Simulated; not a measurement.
**TaAl3: a listed cell, distorted in several ways**

A set of self-consistent runs on TaAl3 under random distortions, further strains and shifts, swapped elements, distortions that keep the symmetry, to map its energy surface near the listed cell.

Method: DFT PBE, scalar-relativistic, plane waves, PAW.

1 further run of the same task is left out (set aside as unsound or not needed).

## Step 1: The structure to begin with

Symmetry: I4/mmm, No. 139, tetragonal system. The conventional cell has a = 3.841 Å, b = 3.841 Å, c = 8.540 Å, α = 90.00°, β = 90.00°, γ = 90.00°. Ta (site symmetry 4/mmm) is surrounded by 12 Al at 2.72 to 2.87 Å. Al (site symmetry 4/mmm) is surrounded by 4 Ta at 2.72 Å and 8 Al at 2.87 Å. Around Al (site symmetry -4m2) lie 8 Al at 2.72 to 2.87 Å and 4 Ta at 2.87 Å.

Coordinates:

```cif
data_structure
_symmetry_space_group_name_H-M 'P 1'
_symmetry_Int_Tables_number 1
_cell_length_a 5.0607
_cell_length_b 5.0607
_cell_length_c 5.0607
_cell_angle_alpha 135.393
_cell_angle_beta 135.393
_cell_angle_gamma 64.920
_cell_volume 63.00
loop_
_atom_site_label
_atom_site_type_symbol
_atom_site_fract_x
_atom_site_fract_y
_atom_site_fract_z
_atom_site_occupancy
Ta1 Ta 0.50000 0.50000 0.00000 1
Al1 Al 0.00000 0.00000 0.00000 1
Al2 Al 0.75000 0.25000 0.50000 1
Al3 Al 0.25000 0.75000 0.50000 1
```

The structure comes from the Crystallography Open Database.

## Step 2: A distortion that keeps the symmetry

The change: strain xx, yy, zz, yz, xz, xy = -4.7, -4.7, -1.7, +0.0, +0.0, +0.0 %.

Input file input.yaml:

```yaml
crystal:
  lattice:
    - [-1.8293715, 1.8293715, 4.19537325]
    - [1.8293715, -1.8293715, 4.19537325]
    - [1.8293715, 1.8293715, -4.19537325]
  atoms:
    - { symbol: Ta, position: [0.5, 0.5, 0.0] }
    - { symbol: Al, position: [0.0, 0.0, 0.0] }
    - { symbol: Al, position: [0.75, 0.25, 0.5] }
    - { symbol: Al, position: [0.25, 0.75, 0.5] }
basis:
  ecutwfc: 420
kpoints:
  mp_grid: { grid: [16, 16, 16] }
hamiltonian:
  xc: pbe
scf:
  occupations: { method: gaussian, width: 0.1 }
output:
  forces: true
  stress: true
  eigenvalues: true
```

Output, cut to the lines that bear on the results:

```text
Warning: RAYON_NUM_THREADS=1 ignored (pool sized by the plan → 1); use --threads N
[...]
Pseudopotentials: kind: paw
Pseudopotential: Ta, paw, valence charge 13, recommended cutoff 420 eV (normal), Ta.paw
Pseudopotential: Al, paw, valence charge 3, recommended cutoff 420 eV (normal), Al.paw
Functional definition: PBE
[...]
Crystal: 4 atoms, lattice volume = 56.161 Å³
Basis set: ecut = 420 eV, 1099 PW (Γ), exchange–correlation on 72×72×72 points (8 copies of the dense FFT grid, shifted against one another)
Bands: 15, of which v1, the nominal top of the filled ones, is band 11 counted from 1 (10 counted from 0)
Symmetry: 16 space group operations
Space group: I4/mmm (ITA 139), of the structure as read, at distance tolerance 3.8e-5 Å
k-points: 349 of 4096
[...]
SCF iter   1: F=—  HF=-11545.514966 eV  |F-HF|=—  |Δ(HF+E_count)|=         —  Δρ=2.14e-3  dr2=1.32e-3  ethr=1.77e-3  ⟨swp⟩=5.8  Hψ=31551  notcnv=0
[...]
SCF iter   6: F=-11545.515275 eV  HF=-11545.515275 eV  |F-HF|=7.39e-10  |Δ(HF+E_count)|=  8.37e-11  Δρ=1.55e-6  dr2=1.44e-9  ethr=1.09e-10  ⟨swp⟩=2.1  Hψ=17879  notcnv=0
[...]
SCF converged after 6 iterations
Free energy (F): -11545.515275 eV
[...]
E sigma→0 (E₀):  -11545.513779 eV
Entropy (-TS):   -0.002992 eV (-0.748 meV/atom)
Fermi energy:    13.451009 eV
[...]
--- Forces (eV/Å), atoms counted from 1 ---
  atom   1  Ta     0.00000000     0.00000000     0.00000000
  atom   2  Al    -0.00000000     0.00000000     0.00000000
  atom   3  Al     0.00000000     0.00000000     0.00000000
  atom   4  Al    -0.00000000    -0.00000000     0.00000000
[...]
--- Stress (GPa, compression-positive) ---
       25.547814      -0.000000       0.000000
       -0.000000      25.547814      -0.000000
        0.000000      -0.000000      14.676047
  P = ⅓ Tr σ = 21.9239 GPa (219.239 kbar)
--- Band table (eV; the first three rows and the last of 349) ---
  k-point 0: bands = ["-53.8135", "-20.5131", "-20.5131", "-20.3609", "1.8046", "8.8937", "10.0076", "10.1966", "11.0895", "11.0895", "13.6730", "15.1472", "15.1472", "15.3928", "15.9463"]
[...]
```

It took 17 s on 1 thread of an Arm CPU, shared host; peak memory 0.53 GiB.

## Step 3: Random moves and strain, cell strained

What differs from the listed cell: strain xx, yy, zz, yz, xz, xy = -4.1, -3.1, -3.6, -0.3, -0.4, -0.1 %; atoms moved by 0.10 Å root mean square, at most 0.13 Å.

Input file input.yaml:

```yaml
crystal:
  lattice:
    - [-1.861061138, 1.849473378, 4.117806222]
    - [1.82741275, -1.877143626, 4.115117382]
    - [1.85610599, 1.872188478, -4.13025171]
  atoms:
    - { symbol: Ta, position: [0.4909948083, 0.5046363786, -0.000921587] }
    - { symbol: Al, position: [-0.0309936451, -0.014058833, -0.0204909924] }
    - { symbol: Al, position: [0.7863939531, 0.2561325764, 0.5313651984] }
    - { symbol: Al, position: [0.2536048837, 0.753289878, 0.490047381] }
basis:
  ecutwfc: 420
kpoints:
  mp_grid: { grid: [12, 12, 14] }
hamiltonian:
  xc: pbe
scf:
  occupations: { method: gaussian, width: 0.1 }
output:
  forces: true
  stress: true
  eigenvalues: true
  populations: true
```

Output, cut to the lines that bear on the results:

```text
Warning: RAYON_NUM_THREADS=1 ignored (pool sized by the plan → 1); use --threads N
[...]
[... 4 set-up lines as earlier in the session ...]
[...]
Crystal: 4 atoms, lattice volume = 56.430 Å³
Basis set: ecut = 420 eV, 1079 PW (Γ), exchange–correlation on 72×72×72 points (8 copies of the dense FFT grid, shifted against one another)
Bands: 15, of which v1, the nominal top of the filled ones, is band 11 counted from 1 (10 counted from 0)
Symmetry: 1 space group operations
Space group: P1 (ITA 1), of the structure as read, at distance tolerance 3.8e-5 Å
k-points: 1012 of 2016 (time reversal used)
[...]
E sigma→0 (E₀):  -11545.339935 eV
Entropy (-TS):   -0.002405 eV (-0.601 meV/atom)
Fermi energy:    13.343396 eV
[...]
--- Forces (eV/Å), atoms counted from 1 ---
  atom   1  Ta    -0.55482751     0.13671160     1.29979282
  atom   2  Al     0.36681744     0.74073986     0.84706571
  atom   3  Al    -0.14560552    -1.53666662    -0.96720176
  atom   4  Al     0.33361709     0.65921480    -1.17965400
[...]
--- Stress (GPa, compression-positive) ---
       23.658062       0.930761       1.054428
        0.930761      21.649966       1.718036
        1.054428       1.718036      21.959004
  P = ⅓ Tr σ = 22.4223 GPa (224.223 kbar)
--- Band table (eV; the first three rows and the last of 1012) ---
  k-point 0: bands = ["-53.9106", "-20.6229", "-20.6103", "-20.4471", "1.7395", "9.0484", "10.0843", "10.1794", "10.8268", "10.8977", "13.5021", "14.8222", "14.9980", "15.2483", "15.7026"]
[...]
--- Löwdin populations: 4 sites ---
  site symbol       q [e]
     0     Ta     13.0808
     1     Al      2.8562
     2     Al      2.9503
     3     Al      2.9532
  spilling = 0.007248 (of n_electrons = 22.000000)
```

Wall time 99 s (1 thread of an Arm CPU, shared host); peak memory 1.1 GiB.

Per atom:

```csv
atom,Löwdin electrons
Ta1,13.08
Al2,2.86
Al3,2.95
Al4,2.95
```

The Löwdin counts miss 0.16 of the 22 electrons, which the atomic orbitals do not span, so they are no charges.

## Step 4: Substitution of an element, cell strained: Ta → Ir, first probe

What differs from the listed cell: Ir takes all sites of Ta, and lengths are scaled by 0.967 as a first guess of the size; strain xx, yy, zz, yz, xz, xy = -2.3, -2.3, -2.3, +0.0, +0.0, +0.0 %.

Input file input.yaml:

```yaml
crystal:
  lattice:
    - [-1.8149279826, 1.8149279826, 4.0351577521]
    - [1.8149279826, -1.8149279826, 4.0351577521]
    - [1.8149279826, 1.8149279826, -4.0351577521]
  atoms:
    - { symbol: Ir, position: [0.5, 0.5, 0.0] }
    - { symbol: Al, position: [0.0, 0.0, 0.0] }
    - { symbol: Al, position: [0.75, 0.25, 0.5] }
    - { symbol: Al, position: [0.25, 0.75, 0.5] }
basis:
  ecutwfc: 420
kpoints:
  mp_grid: { grid: [8, 8, 8] }
hamiltonian:
  xc: pbe
scf:
  occupations: { method: gaussian, width: 0.1 }
output:
  forces: true
  stress: true
  eigenvalues: true
```

Output, cut to the lines that bear on the results:

```text
[...]
SCF converged after 6 iterations
Free energy (F): -13549.134686 eV
[...]
E sigma→0 (E₀):  -13549.130728 eV
Entropy (-TS):   -0.007914 eV (-1.979 meV/atom)
Fermi energy:    14.964125 eV
[...]
--- Forces (eV/Å), atoms counted from 1 ---
  atom   1  Ir     0.00000000    -0.00000000     0.00000000
  atom   2  Al    -0.00000000     0.00000000     0.00000000
  atom   3  Al     0.00000000    -0.00000000     0.00000000
  atom   4  Al     0.00000000     0.00000000     0.00000000
[...]
--- Stress (GPa, compression-positive) ---
       27.172365       0.000000      -0.000000
        0.000000      27.172365       0.000000
       -0.000000      -0.000000       1.072763
  P = ⅓ Tr σ = 18.4725 GPa (184.725 kbar)
--- Band table (eV; the first three rows and the last of 59) ---
  k-point 0: bands = ["-77.5327", "-34.5485", "-34.4436", "-34.4436", "2.2375", "9.0701", "9.6963", "10.3659", "10.3659", "10.9436", "11.6114", "15.7036", "15.7036", "15.8153", "16.4967", "17.3007", "17.3582"]
[...]
```

Run time: 3.9 s. Hardware: 1 thread of an Arm CPU, shared host; peak memory 0.34 GiB.

## Step 5: One element swapped, cell strained: Ta → Ir

input.yaml, as its differences from that of step 4:

```diff
@@ -13,3 +13,3 @@
 kpoints:
-  mp_grid: { grid: [8, 8, 8] }
+  mp_grid: { grid: [16, 16, 16] }
 hamiltonian:
```

Output, cut to the lines that bear on the results:

```text
Warning: RAYON_NUM_THREADS=1 ignored (pool sized by the plan → 1); use --threads N
[...]
[... 1 set-up line as earlier in the session ...]
Pseudopotential: Ir, paw, valence charge 17, recommended cutoff 420 eV (normal), Ir.paw
[... 2 set-up lines as earlier in the session ...]
[...]
Crystal: 4 atoms, lattice volume = 53.167 Å³
Basis set: ecut = 420 eV, 1009 PW (Γ), exchange–correlation on 64×64×64 points (8 copies of the dense FFT grid, shifted against one another)
Bands: 17, of which v1, the nominal top of the filled ones, is band 13 counted from 1 (12 counted from 0)
[... 2 set-up lines as earlier in the session ...]
k-points: 349 of 4096
[...]
SCF iter   1: F=—  HF=-13549.149615 eV  |F-HF|=—  |Δ(HF+E_count)|=         —  Δρ=7.89e-3  dr2=4.31e-2  ethr=1.77e-3  ⟨swp⟩=5.7  Hψ=32146  notcnv=0
[...]
SCF converged after 6 iterations
Free energy (F): -13549.135237 eV
[...]
E sigma→0 (E₀):  -13549.131786 eV
Entropy (-TS):   -0.006903 eV (-1.726 meV/atom)
Fermi energy:    14.955048 eV
[...]
--- Forces (eV/Å), atoms counted from 1 ---
  atom   1  Ir     0.00000000     0.00000000     0.00000000
  atom   2  Al    -0.00000000     0.00000000     0.00000000
  atom   3  Al     0.00000000    -0.00000000     0.00000000
  atom   4  Al     0.00000000     0.00000000     0.00000000
[...]
--- Stress (GPa, compression-positive) ---
       26.887334       0.000000      -0.000000
        0.000000      26.887334       0.000000
        0.000000      -0.000000       1.327107
  P = ⅓ Tr σ = 18.3673 GPa (183.673 kbar)
--- Band table (eV; the first three rows and the last of 349) ---
  k-point 0: bands = ["-77.5396", "-34.5531", "-34.4514", "-34.4514", "2.2379", "9.0674", "9.6896", "10.3633", "10.3633", "10.9453", "11.6053", "15.7028", "15.7028", "15.8182", "16.4956", "17.3007", "17.3581"]
[...]
```

It took 16 s on 1 thread of an Arm CPU, shared host; peak memory 0.52 GiB.

## Step 6: A distortion that keeps the symmetry

The change: strain xx, yy, zz, yz, xz, xy = +0.1, +0.1, -1.4, +0.0, +0.0, +0.0 %.

Input file input.yaml:

```yaml
crystal:
  lattice:
    - [-1.923404076, 1.923404076, 4.212282846]
    - [1.923404076, -1.923404076, 4.212282846]
    - [1.923404076, 1.923404076, -4.212282846]
  atoms:
    - { symbol: Ta, position: [0.5, 0.5, 0.0] }
    - { symbol: Al, position: [0.0, 0.0, 0.0] }
    - { symbol: Al, position: [0.75, 0.25, 0.5] }
    - { symbol: Al, position: [0.25, 0.75, 0.5] }
basis:
  ecutwfc: 420
kpoints:
  mp_grid: { grid: [16, 16, 16] }
hamiltonian:
  xc: pbe
scf:
  occupations: { method: gaussian, width: 0.1 }
output:
  forces: true
  stress: true
  eigenvalues: true
  populations: true
```

Output, cut to the lines that bear on the results:

```text
Warning: RAYON_NUM_THREADS=1 ignored (pool sized by the plan → 1); use --threads N
[...]
[... 4 set-up lines as earlier in the session ...]
[...]
Crystal: 4 atoms, lattice volume = 62.333 Å³
Basis set: ecut = 420 eV, 1235 PW (Γ), exchange–correlation on 72×72×72 points (8 copies of the dense FFT grid, shifted against one another)
Bands: 15, of which v1, the nominal top of the filled ones, is band 11 counted from 1 (10 counted from 0)
[... 1 set-up line as earlier in the session ...]
Space group: I4/mmm (ITA 139), of the structure as read, at distance tolerance 4.0e-5 Å
k-points: 349 of 4096
[...]
SCF iter   1: F=—  HF=-11546.002040 eV  |F-HF|=—  |Δ(HF+E_count)|=         —  Δρ=2.12e-3  dr2=2.93e-3  ethr=1.77e-3  ⟨swp⟩=5.6  Hψ=31138  notcnv=0
[...]
E sigma→0 (E₀):  -11546.000437 eV
Entropy (-TS):   -0.003321 eV (-0.830 meV/atom)
Fermi energy:    11.939575 eV
[...]
--- Forces (eV/Å), atoms counted from 1 ---
  atom   1  Ta     0.00000000     0.00000000    -0.00000000
  atom   2  Al    -0.00000000     0.00000000     0.00000000
  atom   3  Al     0.00000000    -0.00000000     0.00000000
  atom   4  Al    -0.00000000     0.00000000     0.00000000
[...]
--- Stress (GPa, compression-positive) ---
        2.103790      -0.000000      -0.000000
       -0.000000       2.103790       0.000000
        0.000000       0.000000       5.214857
  P = ⅓ Tr σ = 3.1408 GPa (31.408 kbar)
--- Band table (eV; the first three rows and the last of 349) ---
  k-point 0: bands = ["-55.6448", "-22.2800", "-22.2800", "-22.0886", "0.9595", "8.0287", "9.0338", "9.0438", "9.6374", "9.6374", "12.0770", "13.1786", "13.1786", "13.6543", "13.9201"]
[...]
--- Löwdin populations: 4 sites ---
  site symbol       q [e]
     0     Ta     12.9554
     1     Al      2.9109
     2     Al      2.9910
     3     Al      2.9910
  spilling = 0.006896 (of n_electrons = 22.000000)
```

It took 21 s on 1 thread of an Arm CPU, shared host; peak memory 0.54 GiB.

Per atom:

```csv
atom,Löwdin electrons
Ta1,12.96
Al2,2.91
Al3,2.99
Al4,2.99
```

The Löwdin counts miss 0.15 of the 22 electrons, which the atomic orbitals do not span, so they are no charges.

## Step 7: One element swapped, cell strained: Ta → V, first probe

The change: V takes all sites of Ta, and lengths are scaled by 0.981 as a first guess of the size; strain xx, yy, zz, yz, xz, xy = +4.2, +4.2, -4.8, +0.0, +0.0, +0.0 %.

Input file input.yaml:

```yaml
crystal:
  lattice:
    - [-1.9632873205, 1.9632873205, 3.988052893]
    - [1.9632873205, -1.9632873205, 3.988052893]
    - [1.9632873205, 1.9632873205, -3.988052893]
  atoms:
    - { symbol: V, position: [0.5, 0.5, 0.0], spin: 2.0 }
    - { symbol: Al, position: [0.0, 0.0, 0.0] }
    - { symbol: Al, position: [0.75, 0.25, 0.5] }
    - { symbol: Al, position: [0.25, 0.75, 0.5] }
basis:
  ecutwfc: 420
kpoints:
  mp_grid: { grid: [6, 6, 6] }
hamiltonian:
  xc: pbe
scf:
  occupations: { method: gaussian, width: 0.1 }
  lower_state_search: "off"
output:
  forces: true
  stress: true
  eigenvalues: true
  populations: true
magnetization:
  spin_polarized: true
```

Output, cut to the lines that bear on the results:

```text
Warning: RAYON_NUM_THREADS=1 ignored (pool sized by the plan → 1); use --threads N
[...]
[... 1 set-up line as earlier in the session ...]
Pseudopotential: V, paw, valence charge 13, recommended cutoff 420 eV (normal), V.paw
[... 2 set-up lines as earlier in the session ...]
[...]
Crystal: 4 atoms, lattice volume = 61.488 Å³
Basis set: ecut = 420 eV, 1201 PW (Γ), exchange–correlation on 72×72×72 points (8 copies of the dense FFT grid, shifted against one another)
Bands: 16, of which v1, the nominal top of the filled ones, is band 11 counted from 1 (10 counted from 0)
[... 1 set-up line as earlier in the session ...]
Space group: I4/mmm (ITA 139), of the structure as read, at distance tolerance 3.9e-5 Å
Magnetic group: BNS 139.531 (UNI 1191), of the structure as read, at distance tolerance 3.9e-5 Å
k-points: 30 of 216
[...]
Starting moments: Σ|m| = 2 μB on 1 of 4 sites
[...]
WARN: the starting moments were not kept: the SCF closed with an absolute magnetisation of 4.7e-6 μB, where they sum to 2 μB in size (1 site). That is at most 0.1 of that sum. Measured as dr2_m measures the in/out step, that magnetisation stands 7.8e-12 eV from none, at or under the [...]
Free energy (F): -4525.858519 eV
[...]
E sigma→0 (E₀):  -4525.856561 eV
Entropy (-TS):   -0.003917 eV (-0.979 meV/atom)
Fermi energy:    9.961714 eV
[...]
--- Forces (eV/Å), atoms counted from 1 ---
  atom   1  V      0.00000000    -0.00000000    -0.00000000
  atom   2  Al    -0.00000000     0.00000000     0.00000000
  atom   3  Al    -0.00000000     0.00000000     0.00000000
  atom   4  Al     0.00000000    -0.00000000    -0.00000000
[...]
--- Stress (GPa, compression-positive) ---
       -9.206536       0.000000       0.000000
        0.000000      -9.206536      -0.000000
        0.000000      -0.000000       5.669089
  P = ⅓ Tr σ = -4.2480 GPa (-42.480 kbar)
--- Band table (eV; the first three rows and the last of 60) ---
  k-point 0 ↑: bands = ["-54.0236", "-27.9597", "-27.9597", "-27.7380", "-0.5085", "7.6025", "7.8147", "8.0129", "8.1237", "8.1237", "9.8812", "10.9434", "10.9434", "11.8206", "11.9527", "13.1079"]
[...]
--- Löwdin populations: 4 sites ---
  site symbol       q [e]    m [muB]
     0      V     12.5169     0.0000
     1     Al      3.0490    -0.0000
     2     Al      3.1281    -0.0000
     3     Al      3.1281    -0.0000
  spilling = 0.008083 (of n_electrons = 22.000000)
```

Run time: 9.1 s. Hardware: 1 thread of an Arm CPU, shared host; peak memory 0.35 GiB.

Site by site:

| atom | Löwdin electrons |
| --- | --- |
| V1 | 12.52 |
| Al2 | 3.05 |
| Al3 | 3.13 |
| Al4 | 3.13 |

The Löwdin counts miss 0.18 of the 22 electrons, which the atomic orbitals do not span, so they are no charges.

## Step 8: One element swapped, cell strained: Ta → V

Input file input.yaml:

```yaml
crystal:
  lattice:
    - [-1.9632873205, 1.9632873205, 3.988052893]
    - [1.9632873205, -1.9632873205, 3.988052893]
    - [1.9632873205, 1.9632873205, -3.988052893]
  atoms:
    - { symbol: V, position: [0.5, 0.5, 0.0] }
    - { symbol: Al, position: [0.0, 0.0, 0.0] }
    - { symbol: Al, position: [0.75, 0.25, 0.5] }
    - { symbol: Al, position: [0.25, 0.75, 0.5] }
basis:
  ecutwfc: 420
kpoints:
  mp_grid: { grid: [16, 16, 16] }
hamiltonian:
  xc: pbe
scf:
  occupations: { method: gaussian, width: 0.1 }
output:
  forces: true
  stress: true
  eigenvalues: true
```

Output, cut to the lines that bear on the results:

```text
Warning: RAYON_NUM_THREADS=1 ignored (pool sized by the plan → 1); use --threads N
[...]
[... 4 set-up lines as earlier in the session ...]
[...]
Crystal: 4 atoms, lattice volume = 61.488 Å³
Basis set: ecut = 420 eV, 1201 PW (Γ), exchange–correlation on 72×72×72 points (8 copies of the dense FFT grid, shifted against one another)
Bands: 15, of which v1, the nominal top of the filled ones, is band 11 counted from 1 (10 counted from 0)
[... 2 set-up lines as earlier in the session ...]
k-points: 349 of 4096
[...]
SCF iter   1: F=—  HF=-4525.857060 eV  |F-HF|=—  |Δ(HF+E_count)|=         —  Δρ=4.70e-3  dr2=1.93e-2  ethr=1.77e-3  ⟨swp⟩=5.4  Hψ=28426  notcnv=0
[...]
SCF iter   6: F=-4525.855827 eV  HF=-4525.855827 eV  |F-HF|=1.00e-8  |Δ(HF+E_count)|=   2.82e-8  Δρ=6.03e-6  dr2=2.00e-8  ethr=4.55e-10  ⟨swp⟩=3.7  Hψ=15556  notcnv=0
[...]
SCF converged after 6 iterations
Free energy (F): -4525.855827 eV
[...]
E sigma→0 (E₀):  -4525.853435 eV
Entropy (-TS):   -0.004785 eV (-1.196 meV/atom)
Fermi energy:    9.950233 eV
[...]
--- Forces (eV/Å), atoms counted from 1 ---
  atom   1  V      0.00000000    -0.00000000     0.00000000
  atom   2  Al    -0.00000000     0.00000000     0.00000000
  atom   3  Al    -0.00000000     0.00000000    -0.00000000
  atom   4  Al     0.00000000     0.00000000     0.00000000
[...]
--- Stress (GPa, compression-positive) ---
       -9.248042       0.000000       0.000000
        0.000000      -9.248042      -0.000000
        0.000000       0.000000       5.801486
  P = ⅓ Tr σ = -4.2315 GPa (-42.315 kbar)
--- Band table (eV; the first three rows and the last of 349) ---
  k-point 0: bands = ["-54.0247", "-27.9618", "-27.9618", "-27.7368", "-0.5086", "7.6030", "7.8146", "8.0122", "8.1235", "8.1235", "9.8793", "10.9441", "10.9441", "11.8208", "11.9514"]
[...]
```

It took 15 s on 1 thread of an Arm CPU, shared host; peak memory 0.55 GiB.

## Step 9: Summary of results

| step | case | energy (meV/atom) | pressure (GPa) | largest force (eV/Å) | gap on the mesh (eV) |
| --- | --- | --- | --- | --- | --- |
| 2 | a distortion that keeps the symmetry | +0.0 | 21.9 | 0.00 | 0.00 |
| 3 | random moves and strain, cell strained | +43.5* | 22.4 | 1.82 | 0.00 |
| 5 | one element swapped, cell strained: Ta → Ir | n/a | 18.4 | 0.00 | 0.00 |
| 6 | a distortion that keeps the symmetry | -121.7 | 3.1 | 0.00 | 0.00 |
| 8 | one element swapped, cell strained: Ta → V | n/a | -4.2 | 0.00 | 0.00 |

Energies are counted from step 2, with the smearing taken to zero; a star marks another k mesh, which can shift energies by itself, so starred rows don't rank against the others. Other atoms or functionals have another zero of energy (n/a). A gap of 0.00 means none on the mesh at this level.

**Reading.** Among the distorted cells of the listed formula and level the largest force, 1.82 eV/Å, acts on Al3 in step 3. The distorted cells of the listed formula and level show no gap on the mesh. The runs treat Ir, Ta without spin-orbit coupling.
